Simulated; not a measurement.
# Er2AlAs3: one candidate of a structure search, part 3 of 3

Aim: relax a trial structure of Er2AlAs3 and see where it ends.

DFT PBE, scalar-relativistic, plane waves, PAW; 4f electrons in the core of a trivalent norm-conserving potential. The steps go on from the part before.

**4. Relaxation on the finer mesh**

The end of the coarse run is made exact in the group found at a tolerance of 0.06 Å and reduced to its primitive cell.

Contents of input.yaml:

```yaml
crystal:
  lattice:
    - [6.4865500424, 0.0, 0.0]
    - [-3.2432750212, 5.6175171196, 0.0]
    - [0.0, 0.0, 4.182943861]
  atoms:
    - { symbol: Er, position: [0.3333333333, 0.6666666667, 0.5] }
    - { symbol: Er, position: [0.6666666667, 0.3333333333, 0.5] }
    - { symbol: Al, position: [0.0, 0.0, 0.5] }
    - { symbol: As, position: [0.0, 0.5, 0.0] }
    - { symbol: As, position: [0.5, 0.0, 0.0] }
    - { symbol: As, position: [0.5, 0.5, 0.0] }
basis:
  ecutwfc: 770
kpoints:
  mp_grid: { grid: [6, 6, 10] }
hamiltonian:
  xc: pbe
  pseudopotentials:
    kind: paw
    paw: { Er: "pseudopotentials/pbe/nc/lanthanide_3plus/Er.nc.paw" }
scf:
  occupations: { method: gaussian, width: 0.1 }
output:
  forces: true
  stress: true
  eigenvalues: true
relax:
  adjacent_minimum: "off"
  f_tol: 0.01
  max_steps: 80
  cell: { stress_tol: 0.05 }
```

Launch:

```
$ dft run input.yaml --threads 1 --pin off --max-ram 2560MiB --backend cpu --events-out ev --progress --plain --runs-dir out
```

Log:

```text
Warning: RAYON_NUM_THREADS=1 ignored (pool sized by the plan → 1); use --threads N
Er: read from a norm-conserving record beside PAW files; such a site has no one-centre terms, and under a hybrid no exact exchange with its core (scaled_semilocal), whatever hamiltonian.pseudopotentials.frozen_core_exchange says
Engine: dft, aarch64-unknown-linux-gnu
Pseudopotentials: kind: paw
Pseudopotential: Er, nc, valence charge 11, recommended cutoff 761.918815 eV (normal), <dir>
Pseudopotential: Al, paw, valence charge 3, recommended cutoff 420 eV (normal), Al.paw
Pseudopotential: As, paw, valence charge 15, recommended cutoff 420 eV (normal), As.paw
Functional definition: PBE
  parameter kappa = 0.804
  parameter beta = 0.06672455060314922
  exchange = pbe_x(kappa = kappa, mu = beta*pi^2/3)
  correlation = pbe_c(beta = beta)
Crystal: 6 atoms, lattice volume = 152.419 Å³
Basis set: ecut = 770 eV, 7357 PW (Γ), exchange–correlation on 120×120×80 points (8 copies of the dense FFT grid, shifted against one another)
Bands: 42, of which v1, the nominal top of the filled ones, is band 35 counted from 1 (34 counted from 0)
Symmetry: 24 space group operations
Space group: P6/mmm (ITA 191), of the structure as read, at distance tolerance 5.3e-5 Å
k-points: 42 of 360
Non-local potential: Er, projectors of the file, l = 0: 2, l = 1: 2, l = 2: 2, l = 3: 1
Non-local potential: Al, projectors of the file, l = 0: 2, l = 1: 2, l = 2: 1
Non-local potential: As, projectors of the file, l = 0: 2, l = 1: 2, l = 2: 3, l = 3: 1
PAW form: soft (Blöchl's): semilocal exchange-correlation on the pseudo side does not see the compensation charge
PAW one-centre angular grid: Al, 110 points (default); XC on 64 Gauss nodes
PAW one-centre angular grid: As, 590 points (default); XC on 64 Gauss nodes
Initial density: superposition of atomic densities (chi_scale 0.1, normalization cell, long waves kept (reshape's long-wave potential 0.00 eV rms))
Initial wavefunctions: pseudopotential atomic-orbital guess
Functional: x = pbe(κ = 0.804, μ = 0.2195149727645171), c = pbe(β = 0.06672455060314922)
SCF iter   1: F=—  HF=-17567.571855 eV  |F-HF|=—  |Δ(HF+E_count)|=         —  Δρ=3.96e-2  dr2=5.70e0  ethr=3.10e-3  ⟨swp⟩=6.1  Hψ=6963  notcnv=0
preconditioner: auto → Kerker (q_TF=auto, 2.396 Å⁻¹)  [metal: Δε(μ)=0.097 eV  Ē_g=6.432 eV  σ=0.100 eV  W_gap=0.48  n_scr=32 (ndim 8)  ℏωp=14.7 eV  f_vac=0.000  D(μ)=2.18/eV (n_scr^D=8)]
SCF iter   2: F=—  HF=-17566.481673 eV  |F-HF|=—  |Δ(HF+E_count)|=    1.09e0  Δρ=2.24e-2  dr2=2.16e0  ethr=3.10e-3  ⟨swp⟩=3.1  Hψ=2841  notcnv=0  defer=68
SCF iter   3: F=—  HF=-17565.882017 eV  |F-HF|=—  |Δ(HF+E_count)|=   6.00e-1  Δρ=5.90e-3  dr2=2.30e-1  ethr=3.08e-3  ⟨swp⟩=3.8  Hψ=3095  notcnv=0  defer=70
SCF iter   4: F=—  HF=-17565.807432 eV  |F-HF|=—  |Δ(HF+E_count)|=   7.46e-2  Δρ=3.15e-3  dr2=6.36e-2  ethr=3.28e-4  ⟨swp⟩=3.2  Hψ=3683  notcnv=0  defer=66
SCF iter   5: F=—  HF=-17565.792323 eV  |F-HF|=—  |Δ(HF+E_count)|=   1.51e-2  Δρ=1.33e-3  dr2=4.38e-3  ethr=9.08e-5  ⟨swp⟩=2.1  Hψ=2116  notcnv=0  defer=65
SCF iter   6: F=—  HF=-17565.792722 eV  |F-HF|=—  |Δ(HF+E_count)|=   3.99e-4  Δρ=3.87e-4  dr2=7.54e-4  ethr=6.26e-6  ⟨swp⟩=2.1  Hψ=2128  notcnv=0  defer=64
SCF iter   7: F=—  HF=-17565.792802 eV  |F-HF|=—  |Δ(HF+E_count)|=   7.96e-5  Δρ=1.18e-4  dr2=4.41e-5  ethr=1.08e-6  ⟨swp⟩=2.0  Hψ=2184  notcnv=0  defer=64
SCF iter   8: F=—  HF=-17565.792856 eV  |F-HF|=—  |Δ(HF+E_count)|=   5.46e-5  Δρ=2.75e-5  dr2=1.52e-6  ethr=6.30e-8  ⟨swp⟩=2.1  Hψ=2218  notcnv=0  defer=64
SCF iter   9: F=—  HF=-17565.792857 eV  |F-HF|=—  |Δ(HF+E_count)|=   4.84e-7  Δρ=7.67e-6  dr2=1.30e-7  ethr=2.17e-9  ⟨swp⟩=2.0  Hψ=2153  notcnv=0  defer=64
SCF iter  10: F=-17565.792857 eV  HF=-17565.792857 eV  |F-HF|=1.38e-9  |Δ(HF+E_count)|=   1.63e-8  Δρ=1.61e-6  dr2=5.89e-9  ethr=1.43e-10  ⟨swp⟩=12.7  Hψ=8776  notcnv=0
SCF 1 converged in 10 iterations: F = -17565.792857 eV  dr2 = 5.89e-9
relax step   1: F+E_penalty+E_count = -17565.79285683 eV  Δ(F+E_penalty+E_count) = +0.000e0 eV  max|allowed force component| = 4.867e-18 eV/Å  Δτ_max = 0.0000 Å  P = -0.161 GPa  Ω = 152.419 Å³  (10 SCF iters, dr2 threshold 1.00e-7 eV, accepted)
Crystal: 6 atoms, lattice volume = 151.106 Å³
Basis set: ecut = 770 eV, 7321 PW (Γ), exchange–correlation on 120×120×80 points (8 copies of the dense FFT grid, shifted against one another)
Initial density: handed on by an earlier stage of this run
Initial wavefunctions: those handed on with the density
iter 1 solved again at ethr=3.84e-5 eV; its pass at ethr=3.10e-3 eV (dr2=2.69e-2 eV) is discarded
SCF iter   1: F=—  HF=-17565.832346 eV  |F-HF|=—  |Δ(HF+E_count)|=         —  Δρ=2.56e-3  dr2=2.73e-2  ethr=3.84e-5  ⟨swp⟩=1.0  Hψ=9585  notcnv=0
preconditioner: auto → Kerker (q_TF=auto, 2.400 Å⁻¹)  [metal: Δε(μ)=0.027 eV  Ē_g=6.611 eV  σ=0.100 eV  W_gap=0.15  n_scr=32 (ndim 8)  ℏωp=14.8 eV  f_vac=0.000  D(μ)=1.99/eV (n_scr^D=8)]
SCF iter   2: F=—  HF=-17565.828055 eV  |F-HF|=—  |Δ(HF+E_count)|=   4.29e-3  Δρ=1.50e-3  dr2=9.56e-3  ethr=3.84e-5  ⟨swp⟩=1.1  Hψ=1768  notcnv=0
SCF iter   3: F=—  HF=-17565.825863 eV  |F-HF|=—  |Δ(HF+E_count)|=   2.19e-3  Δρ=3.61e-4  dr2=4.08e-4  ethr=1.37e-5  ⟨swp⟩=2.2  Hψ=2316  notcnv=0
SCF iter   4: F=—  HF=-17565.825773 eV  |F-HF|=—  |Δ(HF+E_count)|=   9.01e-5  Δρ=2.18e-4  dr2=1.20e-4  ethr=5.83e-7  ⟨swp⟩=2.0  Hψ=3141  notcnv=0
SCF iter   5: F=—  HF=-17565.825764 eV  |F-HF|=—  |Δ(HF+E_count)|=   9.08e-6  Δρ=5.90e-5  dr2=1.37e-5  ethr=1.72e-7  ⟨swp⟩=2.0  Hψ=2186  notcnv=0
SCF iter   6: F=—  HF=-17565.825766 eV  |F-HF|=—  |Δ(HF+E_count)|=   2.18e-6  Δρ=2.08e-5  dr2=2.75e-6  ethr=1.95e-8  ⟨swp⟩=2.0  Hψ=2107  notcnv=0
SCF iter   7: F=-17565.825766 eV  HF=-17565.825767 eV  |F-HF|=3.31e-8  |Δ(HF+E_count)|=   3.62e-7  Δρ=7.20e-6  dr2=1.89e-7  ethr=8.57e-10  ⟨swp⟩=7.4  Hψ=7649  notcnv=0
SCF 2 converged in 7 iterations: F = -17565.825766 eV  dr2 = 1.89e-7
relax step   2: F+E_penalty+E_count = -17565.82576648 eV  Δ(F+E_penalty+E_count) = -3.291e-2 eV  max|allowed force component| = 6.457e-18 eV/Å  Δτ_max = 0.0000 Å  P = -0.595 GPa  Ω = 151.106 Å³  energy of the carried Pulay correction = +2.243e-5 eV  (7 SCF iters, dr2 threshold 6.00e-7 eV, accepted)
Crystal: 6 atoms, lattice volume = 141.531 Å³
Basis set: ecut = 770 eV, 6793 PW (Γ), exchange–correlation on 120×120×80 points (8 copies of the dense FFT grid, shifted against one another)
iter 1 solved again at ethr=5.00e-4 eV; its pass at ethr=3.10e-3 eV (dr2=3.50e-1 eV) is discarded
SCF iter   1: F=—  HF=-17565.937173 eV  |F-HF|=—  |Δ(HF+E_count)|=         —  Δρ=8.93e-3  dr2=3.52e-1  ethr=5.00e-4  ⟨swp⟩=1.0  Hψ=10485  notcnv=0
preconditioner: auto → Kerker (q_TF=auto, 2.426 Å⁻¹)  [metal: Δε(μ)=0.057 eV  Ē_g=6.732 eV  σ=0.100 eV  W_gap=0.31  n_scr=32 (ndim 8)  ℏωp=15.3 eV  f_vac=0.005  D(μ)=1.87/eV (n_scr^D=8)]
SCF iter   2: F=—  HF=-17565.877729 eV  |F-HF|=—  |Δ(HF+E_count)|=   5.94e-2  Δρ=4.88e-3  dr2=1.06e-1  ethr=5.00e-4  ⟨swp⟩=1.7  Hψ=1845  notcnv=0
SCF iter   3: F=—  HF=-17565.852144 eV  |F-HF|=—  |Δ(HF+E_count)|=   2.56e-2  Δρ=1.26e-3  dr2=5.39e-3  ethr=1.52e-4  ⟨swp⟩=2.4  Hψ=2636  notcnv=0
SCF iter   4: F=—  HF=-17565.850302 eV  |F-HF|=—  |Δ(HF+E_count)|=   1.84e-3  Δρ=7.58e-4  dr2=1.78e-3  ethr=7.70e-6  ⟨swp⟩=2.0  Hψ=3278  notcnv=0  defer=1
SCF iter   5: F=—  HF=-17565.850033 eV  |F-HF|=—  |Δ(HF+E_count)|=   2.69e-4  Δρ=2.30e-4  dr2=2.36e-4  ethr=2.55e-6  ⟨swp⟩=2.0  Hψ=2045  notcnv=0  defer=1
SCF iter   6: F=—  HF=-17565.850104 eV  |F-HF|=—  |Δ(HF+E_count)|=   7.11e-5  Δρ=8.14e-5  dr2=2.81e-5  ethr=3.38e-7  ⟨swp⟩=2.0  Hψ=2109  notcnv=0  defer=1
SCF iter   7: F=—  HF=-17565.850115 eV  |F-HF|=—  |Δ(HF+E_count)|=   1.06e-5  Δρ=2.43e-5  dr2=1.29e-6  ethr=4.01e-8  ⟨swp⟩=2.0  Hψ=2247  notcnv=0  defer=1
SCF iter   8: F=-17565.850116 eV  HF=-17565.850116 eV  |F-HF|=7.49e-9  |Δ(HF+E_count)|=   6.34e-7  Δρ=3.80e-6  dr2=1.82e-8  ethr=8.57e-10  ⟨swp⟩=8.9  Hψ=8316  notcnv=0
the search or the solves at the SCF's close seem to have found levels that the self-consistency loop had missed (the run counts 1). By its estimate they hold under 1e-12 electrons; where the run keeps them, the occupations were computed again with them
SCF 3 converged in 8 iterations: F = -17565.850116 eV  dr2 = 1.82e-8
relax step   3: F+E_penalty+E_count = -17565.85011562 eV  Δ(F+E_penalty+E_count) = -2.435e-2 eV  max|allowed force component| = 9.252e-18 eV/Å  Δτ_max = 0.0000 Å  P = +0.997 GPa  Ω = 141.531 Å³  energy of the carried Pulay correction = +2.245e-4 eV  (8 SCF iters, dr2 threshold 6.00e-7 eV, accepted)
Crystal: 6 atoms, lattice volume = 145.875 Å³
Basis set: ecut = 770 eV, 7045 PW (Γ), exchange–correlation on 120×120×80 points (8 copies of the dense FFT grid, shifted against one another)
iter 1 solved again at ethr=7.11e-5 eV; its pass at ethr=3.10e-3 eV (dr2=4.98e-2 eV) is discarded
SCF iter   1: F=—  HF=-17565.875218 eV  |F-HF|=—  |Δ(HF+E_count)|=         —  Δρ=3.32e-3  dr2=5.01e-2  ethr=7.11e-5  ⟨swp⟩=2.0  Hψ=9339  notcnv=0
preconditioner: auto → Kerker (q_TF=auto, 2.414 Å⁻¹)  [metal: Δε(μ)=0.072 eV  Ē_g=6.751 eV  σ=0.100 eV  W_gap=0.39  n_scr=32 (ndim 8)  ℏωp=15.1 eV  f_vac=0.009  D(μ)=1.34/eV (n_scr^D=6)]
SCF iter   2: F=—  HF=-17565.866421 eV  |F-HF|=—  |Δ(HF+E_count)|=   8.80e-3  Δρ=1.87e-3  dr2=1.67e-2  ethr=7.11e-5  ⟨swp⟩=1.5  Hψ=1795  notcnv=0
SCF iter   3: F=—  HF=-17565.862134 eV  |F-HF|=—  |Δ(HF+E_count)|=   4.29e-3  Δρ=4.91e-4  dr2=8.97e-4  ethr=2.39e-5  ⟨swp⟩=2.1  Hψ=2306  notcnv=0
SCF iter   4: F=—  HF=-17565.861859 eV  |F-HF|=—  |Δ(HF+E_count)|=   2.75e-4  Δρ=3.06e-4  dr2=3.47e-4  ethr=1.28e-6  ⟨swp⟩=2.0  Hψ=3136  notcnv=0
SCF iter   5: F=—  HF=-17565.861851 eV  |F-HF|=—  |Δ(HF+E_count)|=   8.01e-6  Δρ=9.78e-5  dr2=4.71e-5  ethr=4.95e-7  ⟨swp⟩=2.0  Hψ=2075  notcnv=0
SCF iter   6: F=—  HF=-17565.861856 eV  |F-HF|=—  |Δ(HF+E_count)|=   4.70e-6  Δρ=3.54e-5  dr2=5.09e-6  ethr=6.73e-8  ⟨swp⟩=2.0  Hψ=2136  notcnv=0
SCF iter   7: F=-17565.861858 eV  HF=-17565.861858 eV  |F-HF|=9.41e-8  |Δ(HF+E_count)|=   2.15e-6  Δρ=1.03e-5  dr2=2.34e-7  ethr=8.57e-10  ⟨swp⟩=5.3  Hψ=8518  notcnv=0
SCF 4 converged in 7 iterations: F = -17565.861858 eV  dr2 = 2.34e-7
relax step   4: F+E_penalty+E_count = -17565.86185791 eV  Δ(F+E_penalty+E_count) = -1.174e-2 eV  max|allowed force component| = 3.547e-17 eV/Å  Δτ_max = 0.0000 Å  P = -0.150 GPa  Ω = 145.875 Å³  energy of the carried Pulay correction = +1.288e-4 eV  (7 SCF iters, dr2 threshold 6.00e-7 eV, accepted)
Crystal: 6 atoms, lattice volume = 145.304 Å³
iter 1 solved again at ethr=1.18e-6 eV; its pass at ethr=3.10e-3 eV (dr2=8.24e-4 eV) is discarded
SCF iter   1: F=—  HF=-17565.862333 eV  |F-HF|=—  |Δ(HF+E_count)|=         —  Δρ=4.20e-4  dr2=7.90e-4  ethr=1.18e-6  ⟨swp⟩=2.0  Hψ=8173  notcnv=0
preconditioner: auto → Kerker (q_TF=auto, 2.416 Å⁻¹)  [metal: Δε(μ)=0.064 eV  Ē_g=6.727 eV  σ=0.100 eV  W_gap=0.35  n_scr=32 (ndim 8)  ℏωp=15.1 eV  f_vac=0.007  D(μ)=1.27/eV (n_scr^D=6)]
SCF iter   2: F=—  HF=-17565.862194 eV  |F-HF|=—  |Δ(HF+E_count)|=   1.39e-4  Δρ=2.31e-4  dr2=2.51e-4  ethr=1.13e-6  ⟨swp⟩=1.9  Hψ=1821  notcnv=0
SCF iter   3: F=—  HF=-17565.862126 eV  |F-HF|=—  |Δ(HF+E_count)|=   6.79e-5  Δρ=6.35e-5  dr2=1.64e-5  ethr=3.58e-7  ⟨swp⟩=3.0  Hψ=3241  notcnv=0
SCF iter   4: F=—  HF=-17565.862165 eV  |F-HF|=—  |Δ(HF+E_count)|=   3.97e-5  Δρ=3.74e-5  dr2=5.16e-6  ethr=2.35e-8  ⟨swp⟩=2.0  Hψ=3142  notcnv=0
SCF iter   5: F=—  HF=-17565.862164 eV  |F-HF|=—  |Δ(HF+E_count)|=   8.87e-7  Δρ=1.21e-5  dr2=6.12e-7  ethr=7.37e-9  ⟨swp⟩=2.0  Hψ=2084  notcnv=0
SCF iter   6: F=-17565.862164 eV  HF=-17565.862164 eV  |F-HF|=9.36e-9  |Δ(HF+E_count)|=   7.10e-8  Δρ=4.15e-6  dr2=5.79e-8  ethr=8.50e-11  ⟨swp⟩=3.7  Hψ=7611  notcnv=0
SCF 5 converged in 6 iterations: F = -17565.862164 eV  dr2 = 5.79e-8
relax step   5: F+E_penalty+E_count = -17565.86216449 eV  Δ(F+E_penalty+E_count) = -3.066e-4 eV  max|allowed force component| = 1.253e-17 eV/Å  Δτ_max = 0.0000 Å  P = -0.011 GPa  Ω = 145.304 Å³  energy of the carried Pulay correction = +1.412e-4 eV  (6 SCF iters, dr2 threshold 5.95e-8 eV, accepted)
Initial wavefunctions: pseudopotential atomic-orbital guess (no wavefunctions were taken with the density)
iter 1 solved again at ethr=5.36e-9 eV; its pass at ethr=3.10e-3 eV (dr2=3.75e-6 eV) is discarded
SCF iter   1: F=—  HF=-17565.862294 eV  |F-HF|=—  |Δ(HF+E_count)|=         —  Δρ=3.74e-5  dr2=1.64e-7  ethr=5.36e-9  ⟨swp⟩=4.3  Hψ=13876  notcnv=0
preconditioner: auto → Kerker (q_TF=auto, 2.416 Å⁻¹)  [metal: Δε(μ)=0.057 eV  Ē_g=6.731 eV  σ=0.100 eV  W_gap=0.31  n_scr=32 (ndim 8)  ℏωp=15.1 eV  f_vac=0.007  D(μ)=1.27/eV (n_scr^D=6)]
SCF iter   2: F=—  HF=-17565.862294 eV  |F-HF|=—  |Δ(HF+E_count)|=   5.76e-7  Δρ=1.96e-5  dr2=6.59e-8  ethr=2.34e-10  ⟨swp⟩=2.1  Hψ=2259  notcnv=0
SCF iter   3: F=—  HF=-17565.862294 eV  |F-HF|=—  |Δ(HF+E_count)|=   4.78e-7  Δρ=1.59e-6  dr2=1.13e-8  ethr=9.42e-11  ⟨swp⟩=2.0  Hψ=3234  notcnv=0
SCF iter   4: F=—  HF=-17565.862294 eV  |F-HF|=—  |Δ(HF+E_count)|=  5.86e-10  Δρ=1.46e-6  dr2=5.42e-9  ethr=1.61e-11  ⟨swp⟩=2.0  Hψ=3022  notcnv=0
SCF iter   5: F=—  HF=-17565.862294 eV  |F-HF|=—  |Δ(HF+E_count)|=   2.86e-9  Δρ=2.78e-7  dr2=1.73e-10  ethr=7.74e-12  ⟨swp⟩=2.0  Hψ=2271  notcnv=0
SCF iter   6: F=-17565.862294 eV  HF=-17565.862294 eV  |F-HF|=3.64e-12  |Δ(HF+E_count)|=  4.00e-11  Δρ=7.29e-8  dr2=1.84e-11  ethr=1.00e-12  ⟨swp⟩=5.7  Hψ=6283  notcnv=0
SCF 6 converged in 6 iterations: F = -17565.862294 eV  dr2 = 1.84e-11
relax step   6: F+E_penalty+E_count = -17565.86229433 eV  Δ(F+E_penalty+E_count) = -1.298e-4 eV  max|allowed force component| = 1.330e-17 eV/Å  Δτ_max = 0.0000 Å  P = -0.008 GPa  Ω = 145.304 Å³  stress off target by 9.87e-3 GPa  SCF on the basis re-selected at this cell (its energy is not comparable with the rows above)  (6 SCF iters)
basis re-selected at this cell: Δ(F+E_penalty+E_count) = -1.298e-4 eV, ΔP = +0.003 GPa vs the last step (what re-selecting the basis moved, of the pressure what is left beyond the Pulay correction that the steps carried, after the strain that the cell walked since its last selection, with what the two solves' SCF thresholds leave and, on support functions, any second-order correction that the steps lacked; it is no measure of the basis error at this ecutwfc). This SCF's stress stands 9.87e-3 GPa from its target on what of the cell is left free (relax.cell.stress_tol is 5.00e-2 GPa) and its largest allowed force component is 1.33e-17 eV/Å (relax.f_tol is 1.00e-2 eV/Å): within both
SCF converged after 6 iterations
Free energy (F): -17565.862294 eV
Harris-Foulkes:  -17565.862294 eV  (|F-HF|=3.64e-12)
Internal energy: -17565.855948 eV  (E = F + TS)
E sigma→0 (E₀):  -17565.859121 eV
Entropy (-TS):   -0.006347 eV (-1.058 meV/atom)
Fermi energy:    9.671336 eV
--- Per-component energies (eV) ---
  E_band       = -1003.227709
  E_kinetic    = 938.558977
  E_local      = -7866.693010  (includes V_loc(G=0)·N_el)
  E_nonlocal   = -2012.971761
  E_hartree    = 3963.666110
  E_xc         = -905.180699
  E_vxc        = -682.862956  (∫ρ·V_xc dr)
  E_paw        = -5972.057755  (= ΣΔE_a)
  E_vpaw       = 693.408842  (= ΣTr[D̂ρ^β])
  E_aug_tail   = -0.000010  (compensation charges beyond the density's cutoff)
  E_ewald      = -5711.177799
  E_smearing   = -0.006347  (= −TS)
  E_closure    = 0.000000  (closes the sum)
  Σ components = -17565.862294   (vs F -17565.862294, Δ=0.00e0)
--- Forces (eV/Å), atoms counted from 1 ---
  atom   1  Er    -0.00000000     0.00000000    -0.00000000
  atom   2  Er    -0.00000000    -0.00000000     0.00000000
  atom   3  Al     0.00000000     0.00000000     0.00000000
  atom   4  As     0.00000000     0.00000000     0.00000000
  atom   5  As    -0.00000000    -0.00000000     0.00000000
  atom   6  As    -0.00000000    -0.00000000     0.00000000
  max |Σ_I F_I| component: 6.94e-18 eV/Å
--- Stress (GPa, compression-positive) ---
       -0.009870      -0.000000      -0.000000
        0.000000      -0.009870      -0.000000
       -0.000000      -0.000000      -0.003683
  P = ⅓ Tr σ = -0.0078 GPa (-0.078 kbar)
--- Band table (eV; the first three rows and the last of 42) ---
  k-point 0: bands = ["-41.0374", "-41.0193", "-25.9685", "-25.9631", "-25.9631", "-25.9533", "-25.9533", "-25.9371", "-25.8754", "-25.8716", "-25.8716", "-25.8673", "-25.8617", "-25.8617", "-25.8352", "-25.8233", "-25.8233", "-15.0481", "-15.0481", "-14.9877", "-14.9044", "-14.8411", "-14.8411", "-2.8940", "0.0371", "0.0371", "3.4964", "5.1057", "5.7756", "5.7756", "7.0569", "7.0569", "7.5205", "10.0027", "10.6372", "10.6372", "11.7573", "11.7704", "11.7704", "11.7887", "11.7887", "13.2067"]
  k-point 1: bands = ["-41.0373", "-41.0192", "-25.9686", "-25.9631", "-25.9631", "-25.9532", "-25.9532", "-25.9371", "-25.8749", "-25.8717", "-25.8717", "-25.8673", "-25.8617", "-25.8617", "-25.8352", "-25.8232", "-25.8232", "-15.0469", "-15.0469", "-14.9966", "-14.9120", "-14.8401", "-14.8401", "-2.8174", "0.0055", "0.0055", "3.6128", "5.0175", "5.7981", "5.7981", "7.0848", "7.0848", "7.3199", "10.1592", "10.1592", "10.2509", "11.7825", "11.8965", "11.8965", "12.4433", "12.4433", "12.6211"]
  k-point 2: bands = ["-41.0370", "-41.0191", "-25.9689", "-25.9630", "-25.9630", "-25.9532", "-25.9532", "-25.9371", "-25.8736", "-25.8717", "-25.8717", "-25.8673", "-25.8619", "-25.8619", "-25.8352", "-25.8230", "-25.8230", "-15.0439", "-15.0439", "-15.0200", "-14.9317", "-14.8374", "-14.8374", "-2.6060", "-0.0755", "-0.0755", "3.9406", "4.6958", "5.8566", "5.8566", "7.0829", "7.1563", "7.1563", "9.5431", "9.5431", "10.7378", "11.7272", "11.8506", "12.2503", "12.2503", "12.4919", "12.4919"]
  k-point 41: bands = ["-41.0275", "-41.0275", "-25.9623", "-25.9623", "-25.9609", "-25.9547", "-25.9489", "-25.9489", "-25.8710", "-25.8699", "-25.8699", "-25.8661", "-25.8661", "-25.8632", "-25.8290", "-25.8290", "-25.8229", "-15.0575", "-15.0314", "-15.0314", "-14.9343", "-14.9343", "-14.8084", "-1.2627", "-1.2627", "-0.4299", "5.3489", "5.3725", "5.3725", "6.4776", "6.4776", "6.7993", "7.4436", "8.8235", "9.8656", "9.8656", "10.2436", "10.2436", "11.6505", "11.6505", "12.1101", "12.7949"]
--- Relaxed structure (5 steps of the walk, 5 accepted, 1 SCFs on fresh bases) ---
  F+E_penalty+E_count = -17565.86229433 eV   max|allowed force component| = 1.330e-17 eV/Å   (the final SCF, on the basis selected at the relaxed cell)
  cell:  # Å, volume = 145.3039 Å³
    - [6.188982067974943, -1.5591321548367005e-34, 2.4166548399968852e-33]
    - [-3.0944910339874716, 5.35981569443265, -1.4783770307875938e-33]
    - [1.3573284742254569e-33, 1.0054284994262643e-34, 4.380342607174726]
  atoms:
    - { symbol: Er, position: [0.33333333333333337, 0.6666666666666669, 0.5] }
    - { symbol: Er, position: [0.6666666666666667, 0.33333333333333337, 0.5] }
    - { symbol: Al, position: [1.5251180507538288e-34, 1.5535101851362025e-35, 0.5] }
    - { symbol: As, position: [-5.551115123125783e-17, 0.5, -2.1876066421289455e-34] }
    - { symbol: As, position: [0.5000000000000001, -1.1267412951964884e-34, -1.887523233729348e-36] }
    - { symbol: As, position: [0.5, 0.5, -1.3038429722222682e-35] }
```

It took 3.8 min on 1 thread of Arm Neoverse V2, shared host; peak memory 0.79 GiB.

Step by step:

```csv
step,energy from step 1 (eV/cell),largest force component (eV/Å),pressure (GPa),volume (Å³)
1,0.0000,0.0000,-0.16,152.42
2,-0.0329,0.0000,-0.59,151.11
3,-0.0573,0.0000,1.00,141.53
4,-0.0690,0.0000,-0.15,145.88
5,-0.0693,0.0000,-0.01,145.30
6,-0.0694,0.0000,-0.01,145.30
```

Step 1 is the start. Step 6 repeats the geometry before it on a plane-wave basis chosen anew for that cell, so its energy need not be comparable with the rows above.

|  | before | after | change |
| --- | --- | --- | --- |
| a (Å) | 6.487 | 6.189 | -4.6 % |
| b (Å) | 6.487 | 6.189 | -4.6 % |
| c (Å) | 4.183 | 4.380 | +4.7 % |
| volume (Å³/atom) | 25.40 | 24.22 | -4.7 % |
| shortest distance (Å) | 2.807 | 2.826 | +0.7 % |
| space group (0.01 Å) | P6/mmm | P6/mmm | same |

The run keeps the 24 symmetry operations of the start, so it could not have lowered the symmetry.

**5. Results**

What follows sums up all 3 parts. Changes of volume or cell count from the first structure of part 1.

| quantity | value |
| --- | --- |
| symmetry at the end (tolerance 0.05 Å) | space group P6/mmm (No. 191) |
| conventional cell | a = 6.189 Å, b = 6.189 Å, c = 4.380 Å, α = 90.00°, β = 90.00°, γ = 120.00° |
| volume | 24.22 Å³/atom |
| energy over the elements | -0.52 eV/atom |
| gap on the mesh | none (metal) |

**Reading.** The space group P6/mmm (No. 191) is kept, and the volume per atom grows by 9.7 % from the first guess. It lies below the elements, which doesn't yet make it stable: competing phases were not computed in this session. No finished test with a distortion of lower symmetry is shown, so the end may be a saddle point. The runs treat Er without spin-orbit coupling. The lanthanide's 4f electrons sit in the core of its potential, so it is trivalent by construction and shows no f bands or moments.

